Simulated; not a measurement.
**AlB3O6: a trial structure relaxed**

The task: take a trial cell of AlB3O6 to zero force and stress.

Method: DFT PBE, scalar-relativistic, plane waves, PAW.

## (1) The system as given

Symmetry: Fm-3m, No. 225, cubic system. The conventional cell has a = 7.474 Å, b = 7.474 Å, c = 7.474 Å, α = 90.00°, β = 90.00°, γ = 90.00°. Al (site symmetry m-3m) is surrounded by 6 O at 1.73 Å. Around B (site symmetry -43m) lie 12 O at 2.65 Å. B (site symmetry m-3m) has 6 O at 2.01 Å as nearest neighbours. O (site symmetry 4mm) has 1 Al at 1.73 Å as nearest neighbours.

Coordinates:

```cif
data_structure
_symmetry_space_group_name_H-M 'P 1'
_symmetry_Int_Tables_number 1
_cell_length_a 5.2846
_cell_length_b 5.2846
_cell_length_c 5.2846
_cell_angle_alpha 60.000
_cell_angle_beta 60.000
_cell_angle_gamma 60.000
_cell_volume 104.36
loop_
_atom_site_label
_atom_site_type_symbol
_atom_site_fract_x
_atom_site_fract_y
_atom_site_fract_z
_atom_site_occupancy
Al1 Al 0.00000 0.00000 0.00000 1
B1 B 0.75000 0.75000 0.75000 1
B2 B 0.25000 0.25000 0.25000 1
B3 B 0.50000 0.50000 0.50000 1
O1 O 0.76856 0.23144 0.23144 1
O2 O 0.23144 0.23144 0.76856 1
O3 O 0.23144 0.76856 0.76856 1
O4 O 0.23144 0.76856 0.23144 1
O5 O 0.76856 0.23144 0.76856 1
O6 O 0.76856 0.76856 0.23144 1
```

The cell is invented: species swapped into a database cell of Rb3SbCl6 (Fm-3m, No. 225), with B on the Rb sites, Al on the Sb sites and O on the Cl sites. The dimensions are guesses.

## (2) The guess as it stands, on a coarse mesh

input.yaml reads:

```yaml
crystal:
  lattice:
    - [0.0, 3.73675688, 3.73675688]
    - [3.73675688, 0.0, 3.73675688]
    - [3.73675688, 3.73675688, 0.0]
  atoms:
    - { symbol: Al, position: [0.0, 0.0, 0.0] }
    - { symbol: B, position: [0.75, 0.75, 0.75] }
    - { symbol: B, position: [0.25, 0.25, 0.25] }
    - { symbol: B, position: [0.5, 0.5, 0.5] }
    - { symbol: O, position: [0.76855631, 0.23144369, 0.23144369] }
    - { symbol: O, position: [0.23144369, 0.23144369, 0.76855631] }
    - { symbol: O, position: [0.23144369, 0.76855631, 0.76855631] }
    - { symbol: O, position: [0.23144369, 0.76855631, 0.23144369] }
    - { symbol: O, position: [0.76855631, 0.23144369, 0.76855631] }
    - { symbol: O, position: [0.76855631, 0.76855631, 0.23144369] }
basis:
  ecutwfc: 420
kpoints:
  mp_grid: { grid: [4, 4, 4] }
hamiltonian:
  xc: pbe
scf:
  occupations: { method: gaussian, width: 0.1 }
  lower_state_search: "off"
output:
  forces: true
  stress: true
  eigenvalues: true
```

Launch:

```bash
$ dft run input.yaml --threads 1 --pin off --max-ram 2048MiB --backend cpu --events-out ev --progress --plain --runs-dir out
```

The log of the run, shortened:

```text
Warning: RAYON_NUM_THREADS=1 ignored (pool sized by the plan → 1); use --threads N
[...]
Pseudopotentials: kind: paw
Pseudopotential: Al, paw, valence charge 3, recommended cutoff 420 eV (normal), Al.paw
Pseudopotential: B, paw, valence charge 3, recommended cutoff 420 eV (normal), B.paw
Pseudopotential: O, paw, valence charge 6, recommended cutoff 420 eV (normal), O.paw
Functional definition: PBE
[...]
Crystal: 10 atoms, lattice volume = 104.355 Å³
Basis set: ecut = 420 eV, 2085 PW (Γ), exchange–correlation on 72×72×72 points (8 copies of the dense FFT grid, shifted against one another)
Bands: 34, of which v1, the nominal top of the filled ones, is band 24 counted from 1 (23 counted from 0)
Symmetry: 48 space group operations
[...]
Entropy (-TS):   -0.047053 eV (-4.705 meV/atom)
Fermi energy:    3.651750 eV
[...]
--- Forces (eV/Å), atoms counted from 1 ---
  atom   1  Al     0.00000000     0.00000000    -0.00000000
  atom   2  B      0.00000000    -0.00000000     0.00000000
  atom   3  B      0.00000000    -0.00000000     0.00000000
  atom   4  B      0.00000000    -0.00000000    -0.00000000
  atom   5  O      5.73073948     0.00000000    -0.00000000
  atom   6  O      0.00000000     0.00000000     5.73073948
  atom   7  O     -5.73073948    -0.00000000     0.00000000
  atom   8  O      0.00000000     5.73073948     0.00000000
[...]
--- Stress (GPa, compression-positive) ---
       -9.035178      -0.000000       0.000000
       -0.000000      -9.035178       0.000000
        0.000000       0.000000      -9.035178
  P = ⅓ Tr σ = -9.0352 GPa (-90.352 kbar)
--- Band table (eV; the first three rows and the last of 8) ---
[...]
```

It took 2 s on 1 thread of Arm Neoverse V1, shared host; peak memory 0.33 GiB.

The probe gives pressure -9.0 GPa, largest force 5.73 eV/Å, gap on this mesh none (metal). A cheap, loose relaxation comes first.

## (3) Spin check on a coarse mesh

input.yaml reads:

```yaml
crystal:
  lattice:
    - [0.0, 3.73675688, 3.73675688]
    - [3.73675688, 0.0, 3.73675688]
    - [3.73675688, 3.73675688, 0.0]
  atoms:
    - { symbol: Al, position: [0.0, 0.0, 0.0] }
    - { symbol: B, position: [0.75, 0.75, 0.75] }
    - { symbol: B, position: [0.25, 0.25, 0.25] }
    - { symbol: B, position: [0.5, 0.5, 0.5] }
    - { symbol: O, position: [0.76855631, 0.23144369, 0.23144369], spin: 1.0 }
    - { symbol: O, position: [0.23144369, 0.23144369, 0.76855631], spin: 1.0 }
    - { symbol: O, position: [0.23144369, 0.76855631, 0.76855631], spin: 1.0 }
    - { symbol: O, position: [0.23144369, 0.76855631, 0.23144369], spin: 1.0 }
    - { symbol: O, position: [0.76855631, 0.23144369, 0.76855631], spin: 1.0 }
    - { symbol: O, position: [0.76855631, 0.76855631, 0.23144369], spin: 1.0 }
basis:
  ecutwfc: 420
kpoints:
  mp_grid: { grid: [4, 4, 4] }
hamiltonian:
  xc: pbe
scf:
  occupations: { method: gaussian, width: 0.1 }
  lower_state_search: "off"
output:
  forces: true
  stress: true
  eigenvalues: true
  populations: true
magnetization:
  spin_polarized: true
```

Launch:

```bash
$ dft run input.yaml --threads 1 --pin off --max-ram 2048MiB --backend cpu --events-out ev --progress --plain --runs-dir out
```

The log of the run, shortened:

```text
[...]
SCF converged after 14 iterations
Magnetization: 3.9887 μB (25.9944 up, 22.0056 down)
Absolute magnetization: 4.1724 μB (∫|ρ↑−ρ↓|, with the PAW one-centre terms)
Spin contamination: 0.0353 ħ² per cell (⟨S²⟩ above its minimum at these occupations)
[...]
Free energy (F): -4388.182042 eV
[...]
E sigma→0 (E₀):  -4388.161903 eV
Entropy (-TS):   -0.040279 eV (-4.028 meV/atom)
Fermi energy:    3.801967 eV
[...]
--- Löwdin populations: 10 sites ---
  site symbol       q [e]    m [muB]
     0     Al      1.8385    -0.0514
     1      B      2.5928     0.0923
     2      B      2.5928     0.0923
     3      B      2.3729    -0.0814
     4      O      6.3976     0.6595
     5      O      6.3976     0.6595
     6      O      6.3976     0.6595
     7      O      6.3976     0.6595
     8      O      6.3976     0.6595
     9      O      6.3976     0.6595
  spilling = 0.004531 (of n_electrons = 48.000000)
```

Run time: 7.4 s. Hardware: 1 thread of Arm Neoverse V1, shared host; peak memory 0.36 GiB.

Site by site:

| atom | moment in the atom's sphere (μB) | Löwdin electrons |
| --- | --- | --- |
| Al1 | 0.00 | 1.84 |
| B2 | 0.11 | 2.59 |
| B3 | 0.11 | 2.59 |
| B4 | -0.03 | 2.37 |
| O5 | 0.53 | 6.40 |
| O6 | 0.53 | 6.40 |
| O7 | 0.53 | 6.40 |
| O8 | 0.53 | 6.40 |
| O9 | 0.53 | 6.40 |
| O10 | 0.53 | 6.40 |

The Löwdin counts miss 0.22 of the 48 electrons, which the atomic orbitals do not span, so they are no charges.

The same cell is solved with trial moments on O. The largest site moment that stays is 0.53 μB and the cell's total 3.99 μB. The workflow keeps spin only above 0.25 μB on a site, so spin is kept from here on.

## (4) Coarse relaxation

input.yaml: that of step 3 with these lines changed.

```diff
@@ -32 +32,6 @@
   spin_polarized: true
+relax:
+  adjacent_minimum: "off"
+  f_tol: 0.04
+  max_steps: 70
+  cell: { stress_tol: 0.4 }
```

Launch:

```bash
$ dft run input.yaml --threads 1 --pin off --max-ram 2048MiB --backend cpu --events-out ev --progress --plain --runs-dir out
```

The log of the run:

```text
Warning: RAYON_NUM_THREADS=1 ignored (pool sized by the plan → 1); use --threads N
Engine: dft, aarch64-unknown-linux-gnu
[... 5 set-up lines as earlier in the session ...]
  parameter kappa = 0.804
  parameter beta = 0.06672455060314922
  exchange = pbe_x(kappa = kappa, mu = beta*pi^2/3)
  correlation = pbe_c(beta = beta)
Crystal: 10 atoms, lattice volume = 104.355 Å³
Basis set: ecut = 420 eV, 2085 PW (Γ), exchange–correlation on 72×72×72 points (8 copies of the dense FFT grid, shifted against one another)
Bands: 37, of which v1, the nominal top of the filled ones, is band 24 counted from 1 (23 counted from 0)
[... 1 set-up line as earlier in the session ...]
Space group: Fm-3m (ITA 225), of the structure as read, at distance tolerance 4.7e-5 Å
Magnetic group: BNS 225.116 (UNI 1618), of the structure as read, at distance tolerance 4.7e-5 Å
k-points: 8 of 64
Non-local potential: Al, projectors of the file, l = 0: 2, l = 1: 2, l = 2: 1
Non-local potential: B, projectors of the file, l = 0: 2, l = 1: 2, l = 2: 1
Non-local potential: O, projectors of the file, l = 0: 2, l = 1: 2, l = 2: 1
PAW form: soft (Blöchl's): semilocal exchange-correlation on the pseudo side does not see the compensation charge
PAW one-centre angular grid: Al, 110 points (default); XC on 64 Gauss nodes
PAW one-centre angular grid: B, 110 points (default); XC on 64 Gauss nodes
PAW one-centre angular grid: O, 110 points (default); XC on 64 Gauss nodes
Starting moments: Σ|m| = 6 μB on 6 of 10 sites
Initial wavefunctions: pseudopotential atomic-orbital guess
Functional: x = pbe(κ = 0.804, μ = 0.2195149727645171), c = pbe(β = 0.06672455060314922)
SCF iter   1: F=—  HF=-4390.846019 eV  |F-HF|=—  |Δ(HF+E_count)|=         —  Δρ=8.51e-2 (↑3.18e-2 ↓8.51e-2)  dr2=1.67e1  dr2_m=1.34e0  M=2.778 μB ∫|m|=3.127 μB  β_m=0.30  ethr=3.10e-3  ⟨swp⟩=9.2  Hψ=2698  notcnv=0
preconditioner: auto → Kerker (q_TF=auto, 2.397 Å⁻¹)  [metal: Δε(μ)=0.088 eV  Ē_g=12.293 eV  σ=0.100 eV  W_gap=0.43  n_scr=26 (ndim 8)  ℏωp=25.2 eV  f_vac=0.000  D(μ)=5.21/eV (n_scr^D=58)]
spin=Collinear: Kerker preconditioning applied to the charge; magnetization (m = ρ↑ − ρ↓) channel mixes plain (no charge-response kernel on spin).
SCF iter   2: F=—  HF=-4388.633420 eV  |F-HF|=—  |Δ(HF+E_count)|=    2.21e0  Δρ=3.57e-2 (↑1.88e-2 ↓3.57e-2)  dr2=2.88e0  dr2_m=3.24e-1  M=3.817 μB ∫|m|=4.043 μB  β_m=0.30  ethr=3.10e-3  ⟨swp⟩=2.4  Hψ=1147  notcnv=0  defer=76
SCF iter   3: F=—  HF=-4388.210439 eV  |F-HF|=—  |Δ(HF+E_count)|=   4.23e-1  Δρ=1.91e-2 (↑1.50e-2 ↓1.91e-2)  dr2=5.02e-1  dr2_m=1.35e-1  M=3.951 μB ∫|m|=4.162 μB  β_m=0.30  ethr=3.10e-3  ⟨swp⟩=2.0  Hψ=887  notcnv=0  defer=76
SCF iter   4: F=—  HF=-4388.129242 eV  |F-HF|=—  |Δ(HF+E_count)|=   8.12e-2  Δρ=9.34e-3 (↑9.34e-3 ↓8.29e-3)  dr2=1.23e-2  dr2_m=7.03e-2  M=3.977 μB ∫|m|=4.187 μB  β_m=1.00  ethr=1.05e-3  ⟨swp⟩=2.2  Hψ=1032  notcnv=0  defer=76
SCF iter   5: F=—  HF=-4388.169865 eV  |F-HF|=—  |Δ(HF+E_count)|=   4.06e-2  Δρ=2.02e-3 (↑2.02e-3 ↓1.39e-3)  dr2=5.71e-3  dr2_m=1.45e-3  M=3.981 μB ∫|m|=4.191 μB  β_m=1.00  ethr=2.56e-5  ⟨swp⟩=2.0  Hψ=907  notcnv=0  defer=76
SCF iter   6: F=—  HF=-4388.174563 eV  |F-HF|=—  |Δ(HF+E_count)|=   4.70e-3  Δρ=9.21e-4 (↑7.91e-4 ↓9.21e-4)  dr2=2.68e-3  dr2_m=1.60e-4  M=3.988 μB ∫|m|=4.189 μB  β_m=1.00  ethr=1.19e-5  ⟨swp⟩=2.0  Hψ=862  notcnv=0  defer=76
SCF iter   7: F=—  HF=-4388.177514 eV  |F-HF|=—  |Δ(HF+E_count)|=   2.95e-3  Δρ=5.07e-4 (↑2.89e-4 ↓5.07e-4)  dr2=3.89e-4  dr2_m=3.33e-5  M=3.987 μB ∫|m|=4.181 μB  β_m=0.30  ethr=5.58e-6  ⟨swp⟩=2.1  Hψ=795  notcnv=0  defer=76
SCF iter   8: F=—  HF=-4388.179548 eV  |F-HF|=—  |Δ(HF+E_count)|=   2.03e-3  Δρ=2.68e-4 (↑2.01e-4 ↓2.68e-4)  dr2=9.27e-5  dr2_m=3.22e-5  M=3.987 μB ∫|m|=4.178 μB  β_m=0.30  ethr=8.11e-7  ⟨swp⟩=2.1  Hψ=871  notcnv=0  defer=76
SCF iter   9: F=—  HF=-4388.180581 eV  |F-HF|=—  |Δ(HF+E_count)|=   1.03e-3  Δρ=1.89e-4 (↑1.89e-4 ↓1.50e-4)  dr2=1.04e-5  dr2_m=2.47e-5  M=3.988 μB ∫|m|=4.177 μB  β_m=0.30  ethr=1.93e-7  ⟨swp⟩=2.4  Hψ=847  notcnv=0  defer=76
Mixer restart at iter 9: flushing history
spin-set hold released at iteration 9 (site moments contracting): the magnetisation degrees of freedom join the quasi-Newton model from the next iteration; the mixer history was flushed
SCF iter  10: F=—  HF=-4388.181113 eV  |F-HF|=—  |Δ(HF+E_count)|=   5.32e-4  Δρ=1.59e-4 (↑1.59e-4 ↓1.41e-4)  dr2=4.48e-6  dr2_m=2.03e-5  M=3.988 μB ∫|m|=4.175 μB  β_m=0.65  ethr=2.17e-8  ⟨swp⟩=2.0  Hψ=904  notcnv=0  defer=76
SCF iter  11: F=—  HF=-4388.181693 eV  |F-HF|=—  |Δ(HF+E_count)|=   5.80e-4  Δρ=7.10e-5 (↑5.43e-5 ↓7.10e-5)  dr2=4.82e-7  dr2_m=3.68e-6  M=3.989 μB ∫|m|=4.170 μB  β_m=0.82  ethr=9.32e-9  ⟨swp⟩=3.1  Hψ=1046  notcnv=0  defer=76
SCF iter  12: F=—  HF=-4388.182042 eV  |F-HF|=—  |Δ(HF+E_count)|=   3.49e-4  Δρ=2.27e-5 (↑2.27e-5 ↓1.47e-5)  dr2=5.26e-7  dr2_m=2.18e-7  M=3.989 μB ∫|m|=4.169 μB  β_m=0.89  ethr=2.08e-10  ⟨swp⟩=11.4  Hψ=3077  notcnv=0
SCF iter  13: F=—  HF=-4388.182042 eV  |F-HF|=—  |Δ(HF+E_count)|=   3.59e-7  Δρ=1.91e-5 (↑6.50e-6 ↓1.91e-5)  dr2=6.52e-7  dr2_m=4.97e-8  M=3.989 μB ∫|m|=4.169 μB  β_m=0.71  ethr=1.00e-9  ⟨swp⟩=2.0  Hψ=904  notcnv=0
SCF iter  14: F=-4388.182042 eV  HF=-4388.182042 eV  |F-HF|=3.21e-8  |Δ(HF+E_count)|=   8.03e-8  Δρ=5.82e-6 (↑1.10e-6 ↓5.82e-6)  dr2=4.36e-8  dr2_m=7.98e-9  M=3.989 μB ∫|m|=4.168 μB  ethr=2.08e-10  ⟨swp⟩=3.0  Hψ=2020  notcnv=0
SCF 1 converged in 14 iterations: F = -4388.182042 eV  dr2 = 4.36e-8
relax step   1: F+E_penalty+E_count = -4388.18204226 eV  Δ(F+E_penalty+E_count) = +0.000e0 eV  max|allowed force component| = 5.757e0 eV/Å  Δτ_max = 0.0000 Å  P = -6.310 GPa  Ω = 104.355 Å³  (14 SCF iters, dr2 threshold 1.00e-7 eV, accepted)
[... from here on, the SCF cycles and remarks between the steps are left out ...]
relax step   2: F+E_penalty+E_count = -4392.91226247 eV  Δ(F+E_penalty+E_count) = -4.730e0 eV  max|allowed force component| = 3.823e0 eV/Å  Δτ_max = 0.1364 Å  P = -7.532 GPa  Ω = 89.819 Å³  energy of the carried Pulay correction = +6.961e-2 eV  (11 SCF iters, dr2 threshold 1.00e-6 eV, accepted)
relax step   3: F+E_penalty+E_count = -4394.16255087 eV  Δ(F+E_penalty+E_count) = -1.250e0 eV  max|allowed force component| = 1.950e0 eV/Å  Δτ_max = 0.1522 Å  P = +16.349 GPa  Ω = 76.885 Å³  energy of the carried Pulay correction = +1.410e-1 eV  (18 SCF iters, dr2 threshold 1.00e-6 eV, accepted)
relax step   4: F+E_penalty+E_count = -4394.56313522 eV  Δ(F+E_penalty+E_count) = -4.006e-1 eV  max|allowed force component| = 2.536e-1 eV/Å  Δτ_max = 0.0418 Å  P = -1.799 GPa  Ω = 83.329 Å³  energy of the carried Pulay correction = +1.042e-1 eV  (14 SCF iters, dr2 threshold 1.00e-6 eV, accepted)
relax step   5: F+E_penalty+E_count = -4394.57657757 eV  Δ(F+E_penalty+E_count) = -1.344e-2 eV  max|allowed force component| = 5.853e-3 eV/Å  Δτ_max = 0.0060 Å  P = +0.109 GPa  Ω = 82.474 Å³  energy of the carried Pulay correction = +1.089e-1 eV  (11 SCF iters, dr2 threshold 1.00e-6 eV, accepted)
relax step   6: F+E_penalty+E_count = -4394.54272862 eV  Δ(F+E_penalty+E_count) = +3.385e-2 eV  max|allowed force component| = 2.155e-3 eV/Å  Δτ_max = 0.0000 Å  P = -0.781 GPa  Ω = 82.474 Å³  stress off target by 7.81e-1 GPa  SCF on the basis re-selected at this cell (its energy is not comparable with the rows above)  (10 SCF iters)
relax step   7: F+E_penalty+E_count = -4394.54563601 eV  Δ(F+E_penalty+E_count) = -2.907e-3 eV  max|allowed force component| = 2.369e-3 eV/Å  Δτ_max = 0.0003 Å  P = +0.004 GPa  Ω = 82.114 Å³  energy of the carried Pulay correction = +2.027e-3 eV  (10 SCF iters, dr2 threshold 1.00e-6 eV, accepted)
relax step   8: F+E_penalty+E_count = -4394.54332394 eV  Δ(F+E_penalty+E_count) = +2.312e-3 eV  max|allowed force component| = 2.270e-3 eV/Å  Δτ_max = 0.0000 Å  P = -0.036 GPa  Ω = 82.114 Å³  stress off target by 3.57e-2 GPa  SCF on the basis re-selected at this cell (its energy is not comparable with the rows above)  (4 SCF iters)
basis re-selected at this cell: Δ(F+E_penalty+E_count) = +2.312e-3 eV, ΔP = -0.040 GPa vs the last step (what re-selecting the basis moved, of the pressure what is left beyond the Pulay correction that the steps carried, after the strain that the cell walked since its last selection, with what the two solves' SCF thresholds leave and, on support functions, any second-order correction that the steps lacked; it is no measure of the basis error at this ecutwfc). This SCF's stress stands 3.57e-2 GPa from its target on what of the cell is left free (relax.cell.stress_tol is 4.00e-1 GPa) and its largest allowed force component is 2.27e-3 eV/Å (relax.f_tol is 4.00e-2 eV/Å): within both
SCF converged after 4 iterations
Magnetization: 0.1950 μB (24.0975 up, 23.9025 down)
Absolute magnetization: 0.1960 μB (∫|ρ↑−ρ↓|, with the PAW one-centre terms)
Spin contamination: 0.0002 ħ² per cell (⟨S²⟩ above its minimum at these occupations)
Per-site moments (μB) at R_I (Å): [(-5.03071490365849e-5, 0.7548883193876698), (0.04611747881745711, 1.007182233604735), (0.04611747881745715, 1.0071822336047356), (-0.00032858322559703283, 0.6681616972615498), (0.011182218483283761, 0.6681616972615498), (0.011182218483283815, 0.6681616972615498), (0.011182218483283766, 0.6681616972615506), (0.011182218483283747, 0.6681616972615498), (0.011182218483283811, 0.6681616972615506), (0.011182218483283836, 0.6681616972615506)]
Free energy (F): -4394.543324 eV
Harris-Foulkes:  -4394.543324 eV  (|F-HF|=1.83e-10)
Internal energy: -4394.513779 eV  (E = F + TS)
E sigma→0 (E₀):  -4394.528551 eV
Entropy (-TS):   -0.029545 eV (-2.955 meV/atom)
Fermi energy:    6.888285 eV
--- Per-component energies (eV) ---
  E_band       = -12.360187
  E_kinetic    = 1187.339962
  E_local      = -2077.024503  (includes V_loc(G=0)·N_el)
  E_nonlocal   = 340.342898
  E_hartree    = 726.533777
  E_xc         = -567.322159
  E_vxc        = -693.755729  (∫ρ·V_xc dr)
  E_paw        = -1648.244653  (= ΣΔE_a)
  E_vpaw       = -222.344584  (= ΣTr[D̂ρ^β])
  E_aug_tail   = 0.014428  (compensation charges beyond the density's cutoff)
  E_ewald      = -2356.153529
  E_smearing   = -0.029545  (= −TS)
  E_closure    = 0.000000  (closes the sum)
  Σ components = -4394.543324   (vs F -4394.543324, Δ=0.00e0)
--- Forces (eV/Å), atoms counted from 1 ---
  atom   1  Al     0.00000000    -0.00000000     0.00000000
  atom   2  B      0.00000000     0.00000000     0.00000000
  atom   3  B     -0.00000000    -0.00000000    -0.00000000
  atom   4  B      0.00000000    -0.00000000    -0.00000000
  atom   5  O     -0.00226992     0.00000000     0.00000000
  atom   6  O      0.00000000     0.00000000    -0.00226992
  atom   7  O      0.00226992    -0.00000000    -0.00000000
  atom   8  O      0.00000000    -0.00226992     0.00000000
  atom   9  O      0.00000000     0.00226992    -0.00000000
  atom  10  O     -0.00000000    -0.00000000     0.00226992
  max |Σ_I F_I| component: 1.86e-17 eV/Å
--- Stress (GPa, compression-positive) ---
       -0.035660      -0.000000      -0.000000
       -0.000000      -0.035660      -0.000000
       -0.000000      -0.000000      -0.035660
  P = ⅓ Tr σ = -0.0357 GPa (-0.357 kbar)
--- Band table (eV; the first three rows and the last of 16) ---
  k-point 0 ↑: bands = ["-13.8187", "-10.9166", "-10.9166", "-10.9166", "-9.4896", "-9.4896", "-3.1044", "-0.0934", "-0.0934", "-0.0934", "0.9134", "0.9134", "0.9134", "3.4191", "3.6064", "5.4182", "5.4182", "5.5963", "5.5963", "5.5963", "5.7712", "5.7712", "5.7712", "7.4064", "7.4064", "7.4064", "12.0741", "12.0741", "12.0741", "12.1473", "12.1473", "12.1473", "14.7494", "17.8456", "17.8456", "17.8456", "19.6075"]
[... 3 lines left out ...]
--- Relaxed structure (6 steps of the walk, 6 accepted, 2 SCFs on fresh bases) ---
  F+E_penalty+E_count = -4394.54332394 eV   max|allowed force component| = 2.270e-3 eV/Å   (the final SCF, on the basis selected at the relaxed cell)
  cell:  # Å, volume = 82.1143 Å³
    - [-1.5604577327159814e-34, 3.449818222179928, 3.449818222179928]
    - [3.449818222179928, 1.0206667151035684e-33, 3.449818222179928]
    - [3.449818222179928, 3.449818222179928, 3.59860649823251e-34]
  atoms:
    - { symbol: Al, position: [-1.4855435612727808e-18, -3.75556339155511e-33, 1.485543561272785e-18] }
    - { symbol: B, position: [0.7499999999999999, 0.7499999999999999, 0.7499999999999999] }
    - { symbol: B, position: [0.24999999999999997, 0.24999999999999997, 0.24999999999999997] }
    - { symbol: B, position: [0.49999999999999994, 0.49999999999999994, 0.49999999999999994] }
    - { symbol: O, position: [0.734763953987659, 0.26523604601234096, 0.26523604601234096] }
    - { symbol: O, position: [0.26523604601234096, 0.26523604601234096, 0.734763953987659] }
    - { symbol: O, position: [0.26523604601234085, 0.7347639539876591, 0.7347639539876591] }
    - { symbol: O, position: [0.26523604601234096, 0.734763953987659, 0.26523604601234096] }
    - { symbol: O, position: [0.7347639539876591, 0.26523604601234085, 0.7347639539876591] }
    - { symbol: O, position: [0.7347639539876591, 0.7347639539876591, 0.26523604601234085] }
--- Löwdin populations: 10 sites ---
  site symbol       q [e]    m [muB]
     0     Al      1.8429    -0.0016
     1      B      2.5494     0.0594
     2      B      2.5494     0.0594
     3      B      2.4337    -0.0013
     4      O      6.3945     0.0131
     5      O      6.3945     0.0131
     6      O      6.3945     0.0131
     7      O      6.3945     0.0131
     8      O      6.3945     0.0131
     9      O      6.3945     0.0131
  spilling = 0.005366 (of n_electrons = 48.000000)
```

Run time: 55 s. Hardware: 1 thread of Arm Neoverse V1, shared host; peak memory 0.38 GiB.

Relaxation path:

```csv
step,E - E(step 1) (eV/cell),largest force component (eV/Å),pressure (GPa),volume (Å³)
1,0.0000,5.7574,-6.31,104.36
2,-4.7302,3.8231,-7.53,89.82
3,-5.9805,1.9498,16.35,76.89
4,-6.3811,0.2536,-1.80,83.33
5,-6.3945,0.0059,0.11,82.47
6,-6.3607,0.0022,-0.78,82.47
7,-6.3636,0.0024,0.00,82.11
8,-6.3613,0.0023,-0.04,82.11
```

Step 1 is the start. Steps 6, 8 each repeat the geometry before them on a plane-wave basis chosen anew, so the energy can jump there without any move.

Lengths and angles in the start's conventional setting:

|  | before | after | change |
| --- | --- | --- | --- |
| a (Å) | 7.474 | 6.900 | -7.7 % |
| b (Å) | 7.474 | 6.900 | -7.7 % |
| c (Å) | 7.474 | 6.900 | -7.7 % |
| volume (Å³/atom) | 10.44 | 8.21 | -21.3 % |
| shortest distance (Å) | 1.730 | 1.620 | -6.4 % |
| space group (0.01 Å) | Fm-3m | Fm-3m | same |

The run keeps the 48 symmetry operations of the start, so it could not have lowered the symmetry.

Site by site:

| atom | moment in the atom's sphere (μB) | Löwdin electrons |
| --- | --- | --- |
| Al1 | 0.00 | 1.84 |
| B2 | 0.05 | 2.55 |
| B3 | 0.05 | 2.55 |
| B4 | 0.00 | 2.43 |
| O5 | 0.01 | 6.39 |
| O6 | 0.01 | 6.39 |
| O7 | 0.01 | 6.39 |
| O8 | 0.01 | 6.39 |
| O9 | 0.01 | 6.39 |
| O10 | 0.01 | 6.39 |

The Löwdin counts miss 0.26 of the 48 electrons, which the atomic orbitals do not span, so they are no charges.

(Part 1 of 3 ends here.)
